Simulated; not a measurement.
**Mo5B2P (I4/mcm): from the first guess to the electronic structure**

Aim: bring Mo5B2P (I4/mcm) to zero pressure, then compute its bands, density of states and charges.

Program: an electronic-structure code. Level of theory: DFT PBE, scalar-relativistic, plane waves, PAW. These are calculated values, not measurements.

**Measured values to compare with.**

Mo₅PB₂ is a metallic superconductor with the Cr₅B₃-type structure, also called the T₂ phase. The measurements described here were made on polycrystalline samples containing minor phases; the main phase made up 89 wt% of the material in [1] and about 80% in [2].

Rietveld refinement of powder X-ray data gave a = 5.97303 ± 0.00007 Å and c = 11.076 ± 0.001 Å for a nominally stoichiometric sample whose refined composition was Mo₅P₁.₀₇B₁.₉₃ [1]. A second refinement, at room temperature, gave a = 5.97105 ± 0.00005 Å and c = 11.07008 ± 0.00011 Å [2]. The differences, about 0.002 Å in a and 0.006 Å in c, exceed the fitting uncertainties.

Resistance vanishes at 8.8 ± 0.2 K in [1] and at 9.2 K in [2], where the transition begins at 9.5 K. Zero-field muon spin relaxation at 12 K and 2 K showed no sign of magnetic order or fluctuations [2].

The normal-state electronic heat-capacity coefficient is 3.07 mJ K⁻² per mole of atoms [1], or about 25 mJ K⁻² per mole of formula units, against 22.3 ± 0.2 mJ K⁻² per mole of formula units in [2]. Both include electron–phonon enhancement, so a bare band density of states should give a smaller coefficient.

The Debye temperatures depend on the model used. Low-temperature heat capacity gave 501 K [1], a combined Debye–Einstein fit to heat capacity gave 300 ± 5 K [2], and a Bloch–Grüneisen–Mott fit to resistivity gave 236 ± 5 K [2]. In the combined fit, an Einstein term carries the stiffer vibrations, so its Debye temperature is not equivalent to the low-temperature one.

Sources

[1] "Superconductivity at 9K in Mo5PB2 with evidence for multiple gaps" (2016, arXiv:1603.02892)
[2] "Multigap superconductivity in the Mo$_5$PB$_2$ boron-phosphorus compound" (2020, arXiv:2008.01982)

Compared below:

“Superconductivity at 9K in Mo5PB2 with evidence for multiple gaps”, 2016, arxiv:1603.02892 reports, for a powder of Mo5B2P at 300 K: lattice constant a 5.97303 ± 0.00007 Å; lattice constant c 11.076 ± 0.001 Å.

The results are compared with them further down.

### 1 The starting structure

It takes space group I4/mcm (No. 140, tetragonal). Conventional cell: a = 5.971 Å, b = 5.971 Å, c = 11.070 Å, α = 90.00°, β = 90.00°, γ = 90.00°. Around P (site symmetry 422) lie 10 Mo at 2.55 to 2.77 Å. Around B (site symmetry m2m) lie 1 B at 2.11 Å and 8 Mo at 2.33 to 2.36 Å. Around Mo (site symmetry m) lie 3 B at 2.33 to 2.34 Å and 2 P at 2.55 Å. Around Mo (site symmetry 4/m) lie 4 B at 2.36 Å and 8 Mo at 2.71 Å and 2 P at 2.77 Å.

Structure file:

```
P B Mo
1.0
    -2.98552    2.98552    5.53504
     2.98552   -2.98552    5.53504
     2.98552    2.98552   -5.53504
P B Mo
2 4 10
Direct
  0.25000 0.25000 0.00000
  0.75000 0.75000 0.00000
  0.87500 0.37500 0.25000
  0.37500 0.12500 0.50000
  0.12500 0.62500 0.75000
  0.62500 0.87500 0.50000
  0.80410 0.30410 0.83060
  0.30410 0.47350 0.50000
  0.47350 0.97350 0.16940
  0.97350 0.80410 0.50000
  0.69590 0.52650 0.50000
  0.19590 0.69590 0.16940
  0.02650 0.19590 0.50000
  0.52650 0.02650 0.83060
  0.00000 0.00000 0.00000
  0.50000 0.50000 0.00000
```

### 2 Full relaxation

input.yaml reads:

```yaml
crystal:
  lattice:
    - [-2.985525, 2.985525, 5.53504]
    - [2.985525, -2.985525, 5.53504]
    - [2.985525, 2.985525, -5.53504]
  atoms:
    - { symbol: P, position: [0.25, 0.25, 0.0] }
    - { symbol: P, position: [0.75, 0.75, 0.0] }
    - { symbol: B, position: [0.875, 0.375, 0.25] }
    - { symbol: B, position: [0.375, 0.125, 0.5] }
    - { symbol: B, position: [0.125, 0.625, 0.75] }
    - { symbol: B, position: [0.625, 0.875, 0.5] }
    - { symbol: Mo, position: [0.8041, 0.3041, 0.8306] }
    - { symbol: Mo, position: [0.3041, 0.4735, 0.5] }
    - { symbol: Mo, position: [0.4735, 0.9735, 0.1694] }
    - { symbol: Mo, position: [0.9735, 0.8041, 0.5] }
    - { symbol: Mo, position: [0.6959, 0.5265, 0.5] }
    - { symbol: Mo, position: [0.1959, 0.6959, 0.1694] }
    - { symbol: Mo, position: [0.0265, 0.1959, 0.5] }
    - { symbol: Mo, position: [0.5265, 0.0265, 0.8306] }
    - { symbol: Mo, position: [0.0, 0.0, 0.0] }
    - { symbol: Mo, position: [0.5, 0.5, 0.0] }
basis:
  ecutwfc: 420
  ecutrho_ratio: 4
kpoints:
  mp_grid: { grid: [8, 8, 8] }
hamiltonian:
  xc: pbe
scf:
  occupations: { method: gaussian, width: 0.05 }
output:
  forces: true
  stress: true
  eigenvalues: true
relax:
  f_tol: 0.01
  max_steps: 60
  cell: { stress_tol: 0.04 }
```

Started as:

```bash
$ dft run input.yaml --threads 2 --pin off --max-ram 5120MiB --backend cpu --events-out ev --progress --plain --runs-dir out
```

The log of the run:

```text
Warning: RAYON_NUM_THREADS=2 ignored (pool sized by the plan → 2); use --threads N
Engine: dft, x86_64-unknown-linux-gnu
Pseudopotentials: kind: paw
Pseudopotential: P, paw, valence charge 5, recommended cutoff 420 eV (normal), P.paw
Pseudopotential: B, paw, valence charge 3, recommended cutoff 420 eV (normal), B.paw
Pseudopotential: Mo, paw, valence charge 14, recommended cutoff 420 eV (normal), Mo.paw
Functional definition: PBE
  parameter kappa = 0.804
  parameter beta = 0.06672455060314922
  exchange = pbe_x(kappa = kappa, mu = beta*pi^2/3)
  correlation = pbe_c(beta = beta)
Crystal: 16 atoms, lattice volume = 197.343 Å³
Basis set: ecut = 420 eV, 3823 PW (Γ), exchange–correlation on 96×96×96 points (8 copies of the dense FFT grid, shifted against one another)
Bands: 98, of which v1, the nominal top of the filled ones, is band 81 counted from 1 (80 counted from 0)
Symmetry: 16 space group operations
Space group: I4/mcm (ITA 140), of the structure as read, at distance tolerance 5.8e-5 Å
k-points: 59 of 512
Non-local potential: P, projectors of the file, l = 0: 2, l = 1: 2, l = 2: 2
Non-local potential: B, projectors of the file, l = 0: 2, l = 1: 2, l = 2: 1
Non-local potential: Mo, projectors of the file, l = 0: 3, l = 1: 2, l = 2: 2, l = 3: 1
PAW form: soft (Blöchl's): semilocal exchange-correlation on the pseudo side does not see the compensation charge
PAW one-centre angular grid: P, 110 points (default); XC on 64 Gauss nodes
PAW one-centre angular grid: B, 110 points (default); XC on 64 Gauss nodes
PAW one-centre angular grid: Mo, 590 points (default); XC on 64 Gauss nodes
Initial density: superposition of atomic densities (neutral atoms: chi_scale 0, normalization atom), corrected by the library's trained network
Initial wavefunctions: pseudopotential atomic-orbital guess
Functional: x = pbe(κ = 0.804, μ = 0.2195149727645171), c = pbe(β = 0.06672455060314922)
SCF iter   1: F=—  HF=-51702.091874 eV  |F-HF|=—  |Δ(HF+E_count)|=         —  Δρ=4.19e-3  dr2=1.99e-2  ethr=1.77e-3  ⟨swp⟩=6.0  Hψ=20538  notcnv=0  defer=19
preconditioner: auto → Kerker (q_TF=auto, 2.640 Å⁻¹)  [metal: Δε(μ)=0.005 eV  Ē_g=5.846 eV  σ=0.050 eV  W_gap=0.05  n_scr=60 (ndim 8)  ℏωp=23.9 eV  f_vac=0.000  D(μ)=10.17/eV (n_scr^D=96)]
SCF iter   2: F=—  HF=-51702.091155 eV  |F-HF|=—  |Δ(HF+E_count)|=   7.18e-4  Δρ=2.36e-3  dr2=5.82e-3  ethr=1.23e-5  ⟨swp⟩=2.1  Hψ=7777  notcnv=0  defer=85
SCF iter   3: F=—  HF=-51702.090916 eV  |F-HF|=—  |Δ(HF+E_count)|=   2.39e-4  Δρ=2.95e-4  dr2=2.52e-4  ethr=3.59e-6  ⟨swp⟩=2.0  Hψ=7671  notcnv=0  defer=85
SCF iter   4: F=—  HF=-51702.090880 eV  |F-HF|=—  |Δ(HF+E_count)|=   3.56e-5  Δρ=8.41e-5  dr2=2.25e-5  ethr=1.56e-7  ⟨swp⟩=2.0  Hψ=7712  notcnv=0  defer=85
SCF iter   5: F=—  HF=-51702.090954 eV  |F-HF|=—  |Δ(HF+E_count)|=   7.37e-5  Δρ=1.94e-5  dr2=9.51e-7  ethr=1.39e-8  ⟨swp⟩=2.0  Hψ=7701  notcnv=0  defer=85
SCF iter   6: F=-51702.090954 eV  HF=-51702.090954 eV  |F-HF|=7.92e-9  |Δ(HF+E_count)|=   1.73e-7  Δρ=3.26e-6  dr2=2.13e-8  ethr=6.17e-11  ⟨swp⟩=9.3  Hψ=22564  notcnv=0
SCF 1 converged in 6 iterations: F = -51702.090954 eV  dr2 = 2.13e-8
relax step   1: F+E_penalty+E_count = -51702.09095391 eV  Δ(F+E_penalty+E_count) = +0.000e0 eV  max|allowed force component| = 3.797e-1 eV/Å  Δτ_max = 0.0000 Å  P = +4.158 GPa  Ω = 197.343 Å³  (6 SCF iters, dr2 threshold 1.00e-7 eV, accepted)
[... from here on, the SCF cycles and remarks between the steps are left out ...]
relax step   2: F+E_penalty+E_count = -51702.14380851 eV  Δ(F+E_penalty+E_count) = -5.285e-2 eV  max|allowed force component| = 1.778e-1 eV/Å  Δτ_max = 0.0214 Å  P = -2.731 GPa  Ω = 201.588 Å³  energy of the carried Pulay correction = -2.172e-3 eV  (6 SCF iters, dr2 threshold 1.60e-6 eV, accepted)
relax step   3: F+E_penalty+E_count = -51702.17271578 eV  Δ(F+E_penalty+E_count) = -2.891e-2 eV  max|allowed force component| = 1.308e-1 eV/Å  Δτ_max = 0.0083 Å  P = -0.367 GPa  Ω = 200.000 Å³  energy of the carried Pulay correction = -1.365e-3 eV  (6 SCF iters, dr2 threshold 1.60e-6 eV, accepted)
relax step   4: F+E_penalty+E_count = -51702.18190342 eV  Δ(F+E_penalty+E_count) = -9.188e-3 eV  max|allowed force component| = 5.553e-2 eV/Å  Δτ_max = 0.0185 Å  P = +0.236 GPa  Ω = 199.662 Å³  energy of the carried Pulay correction = -1.192e-3 eV  (6 SCF iters, dr2 threshold 1.07e-6 eV, accepted)
relax step   5: F+E_penalty+E_count = -51702.18329107 eV  Δ(F+E_penalty+E_count) = -1.388e-3 eV  max|allowed force component| = 8.689e-3 eV/Å  Δτ_max = 0.0091 Å  P = -0.013 GPa  Ω = 199.816 Å³  energy of the carried Pulay correction = -1.271e-3 eV  (6 SCF iters, dr2 threshold 1.93e-7 eV, accepted)
relax step   6: F+E_penalty+E_count = -51702.18340390 eV  Δ(F+E_penalty+E_count) = -1.128e-4 eV  max|allowed force component| = 6.679e-4 eV/Å  Δτ_max = 0.0011 Å  P = -0.001 GPa  Ω = 199.814 Å³  energy of the carried Pulay correction = -1.270e-3 eV  (6 SCF iters, dr2 threshold 1.39e-8 eV, accepted)
relax step   7: F+E_penalty+E_count = -51702.18469364 eV  Δ(F+E_penalty+E_count) = -1.290e-3 eV  max|allowed force component| = 6.657e-4 eV/Å  Δτ_max = 0.0000 Å  P = +0.002 GPa  Ω = 199.814 Å³  stress off target by 1.18e-2 GPa  SCF on the basis re-selected at this cell (its energy is not comparable with the rows above)  (8 SCF iters)
basis re-selected at this cell: Δ(F+E_penalty+E_count) = -1.290e-3 eV, ΔP = +0.003 GPa vs the last step (what re-selecting the basis moved, of the pressure what is left beyond the Pulay correction that the steps carried, after the strain that the cell walked since its last selection, with what the two solves' SCF thresholds leave and, on support functions, any second-order correction that the steps lacked; it is no measure of the basis error at this ecutwfc). This SCF's stress stands 1.18e-2 GPa from its target on what of the cell is left free (relax.cell.stress_tol is 4.00e-2 GPa) and its largest allowed force component is 6.66e-4 eV/Å (relax.f_tol is 1.00e-2 eV/Å): within both
SCF converged after 8 iterations
Free energy (F): -51702.184694 eV
Harris-Foulkes:  -51702.184694 eV  (|F-HF|=0.00e0)
Internal energy: -51702.172224 eV  (E = F + TS)
E sigma→0 (E₀):  -51702.178459 eV
Entropy (-TS):   -0.012469 eV (-0.779 meV/atom)
Fermi energy:    20.056023 eV
--- Per-component energies (eV) ---
  E_band       = -465.556191
  E_kinetic    = 4767.577358
  E_local      = -8603.258310  (includes V_loc(G=0)·N_el)
  E_nonlocal   = 1535.677249
  E_hartree    = 2939.864226
  E_xc         = -2098.406167
  E_vxc        = -2580.748856  (∫ρ·V_xc dr)
  E_paw        = -33465.498081  (= ΣΔE_a)
  E_vpaw       = -1464.532530  (= ΣTr[D̂ρ^β])
  E_aug_tail   = 0.000446  (compensation charges beyond the density's cutoff)
  E_ewald      = -16778.128944
  E_smearing   = -0.012469  (= −TS)
  E_closure    = -0.000000  (closes the sum)
  Σ components = -51702.184694   (vs F -51702.184694, Δ=0.00e0)
--- Forces (eV/Å), atoms counted from 1 ---
  atom   1  P     -0.00000000     0.00000000     0.00000000
  atom   2  P     -0.00000000     0.00000000     0.00000000
  atom   3  B      0.00032133     0.00032133     0.00000000
  atom   4  B     -0.00032133     0.00032133     0.00000000
  atom   5  B     -0.00032133    -0.00032133     0.00000000
  atom   6  B      0.00032133    -0.00032133    -0.00000000
  atom   7  Mo     0.00066574     0.00066574     0.00062297
  atom   8  Mo    -0.00066574     0.00066574     0.00062297
  atom   9  Mo    -0.00066574    -0.00066574     0.00062297
  atom  10  Mo     0.00066574    -0.00066574     0.00062297
  atom  11  Mo     0.00066574    -0.00066574    -0.00062297
  atom  12  Mo    -0.00066574    -0.00066574    -0.00062297
  atom  13  Mo    -0.00066574     0.00066574    -0.00062297
  atom  14  Mo     0.00066574     0.00066574    -0.00062297
  atom  15  Mo     0.00000000     0.00000000     0.00000000
  atom  16  Mo     0.00000000    -0.00000000     0.00000000
  max |Σ_I F_I| component: 1.29e-17 eV/Å
--- Stress (GPa, compression-positive) ---
       -0.003035       0.000000       0.000000
        0.000000      -0.003035      -0.000000
        0.000000       0.000000       0.011799
  P = ⅓ Tr σ = 0.0019 GPa (0.019 kbar)
--- Band table (eV; the first three rows and the last of 59) ---
  k-point 0: bands = ["-41.3831", "-41.2322", "-41.2303", "-41.2216", "-41.2091", "-41.2091", "-41.1993", "-41.1836", "-41.1836", "-41.1393", "-15.9682", "-15.8921", "-15.8921", "-15.7446", "-15.7244", "-15.7212", "-15.7212", "-15.6348", "-15.6269", "-15.5003", "-15.5003", "-15.4357", "-15.4346", "-15.3917", "-15.3361", "-15.3361", "-15.2724", "-15.2524", "-15.2207", "-15.2016", "-15.0957", "-15.0957", "-15.0814", "-15.0814", "-14.9932", "-14.9932", "-14.9783", "-14.9708", "-14.9341", "-14.9341", "7.1368", "8.1996", "9.9659", "10.1762", "12.7806", "12.7806", "13.1428", "13.6055", "13.6055", "14.1169", "14.2648", "14.6128", "14.9197", "14.9197", "15.0014", "15.4676", "15.7531", "15.8749", "15.9670", "15.9670", "16.1632", "16.1632", "16.5911", "16.5911", "16.6678", "16.6955", "17.0152", "17.0389", "17.0433", "17.0433", "17.1104", "18.0868", "18.0868", "18.1312", "18.1734", "18.2648", "18.4011", "19.6851", "19.6851", "20.3525", "20.3525", "20.4834", "20.5160", "20.6445", "20.7410", "20.7767", "20.7767", "20.8220", "20.8220", "21.0465", "21.2680", "21.4039", "21.8053", "21.8233", "21.9359", "22.0408", "22.0408", "22.2892"]
[... 3 lines left out ...]
--- Relaxed structure (6 steps of the walk, 6 accepted, 1 SCFs on fresh bases) ---
  F+E_penalty+E_count = -51702.18469364 eV   max|allowed force component| = 6.657e-4 eV/Å   (the final SCF, on the basis selected at the relaxed cell)
  cell:  # Å, volume = 199.8139 Å³
    - [-2.993211145009739, 2.993211145009739, 5.575592861780475]
    - [2.993211145009739, -2.993211145009739, 5.575592861780475]
    - [2.993211145009739, 2.993211145009739, -5.575592861780475]
  atoms:
    - { symbol: P, position: [0.25, 0.25, 7.263058741665259e-20] }
    - { symbol: P, position: [0.75, 0.75, 7.263058741665262e-20] }
    - { symbol: B, position: [0.8815928444008381, 0.38159284440083824, 0.26318568880167637] }
    - { symbol: B, position: [0.3815928444008381, 0.11840715559916175, 0.4999999999999999] }
    - { symbol: B, position: [0.11840715559916189, 0.618407155599162, 0.7368143111983237] }
    - { symbol: B, position: [0.6184071555991617, 0.8815928444008381, 0.4999999999999999] }
    - { symbol: Mo, position: [0.8064863885117785, 0.30648638851177856, 0.832921261882056] }
    - { symbol: Mo, position: [0.30648638851177856, 0.4735651266297225, 0.5] }
    - { symbol: Mo, position: [0.4735651266297225, 0.9735651266297225, 0.16707873811794396] }
    - { symbol: Mo, position: [0.9735651266297225, 0.8064863885117786, 0.5] }
    - { symbol: Mo, position: [0.6935136114882214, 0.5264348733702775, 0.5] }
    - { symbol: Mo, position: [0.19351361148822138, 0.6935136114882214, 0.16707873811794394] }
    - { symbol: Mo, position: [0.026434873370277473, 0.1935136114882214, 0.5] }
    - { symbol: Mo, position: [0.5264348733702774, 0.026434873370277473, 0.832921261882056] }
    - { symbol: Mo, position: [6.922155127436396e-20, 1.5093096211809835e-19, 7.263058741665265e-20] }
    - { symbol: Mo, position: [0.5, 0.5, 7.263058741665287e-20] }
```

Run time: 9.4 min. Hardware: 2 threads of Intel Xeon at 2.50GHz (Skylake/Cascade Lake), shared host; peak memory 1.2 GiB.

The steps of the relaxation:

```tsv
step	energy from step 1 (meV/atom)	largest force component (eV/Å)	pressure (GPa)	volume (Å³/atom)
1	0.0	0.380	4.16	12.334
2	-3.3	0.178	-2.73	12.599
3	-5.1	0.131	-0.37	12.500
4	-5.7	0.056	0.24	12.479
5	-5.8	0.009	-0.01	12.488
6	-5.8	0.001	0.00	12.488
7	-5.9	0.001	0.00	12.488
```

Step 1 is the start. Step 7 repeats the geometry before it on a plane-wave basis chosen anew for the final cell, which shifts the energy by -0.1 meV/atom. The run keeps the 16 symmetry operations that it found, so it can't reach a distortion that breaks them.

Result: volume 12.488 Å³/atom, pressure 0.00 GPa, no gap.

### 3 The cell, before and after

How the cell compares, before and after:

| cell as typed | before | after | change |
| --- | --- | --- | --- |
| a (Å) | 6.962 | 7.000 | +0.6 % |
| b (Å) | 6.962 | 7.000 | +0.6 % |
| c (Å) | 6.962 | 7.000 | +0.6 % |
| α (°) | 129.21 | 129.37 | +0.16° |
| β (°) | 129.21 | 129.37 | +0.16° |
| γ (°) | 74.67 | 74.41 | -0.26° |
| volume (Å³/atom) | 12.334 | 12.488 | +1.3 % |
| shortest distance (Å) | 2.111 | 2.005 | -5.0 % |
| space group | I4/mcm | I4/mcm | same |

(Part 1 of 2 ends here.)
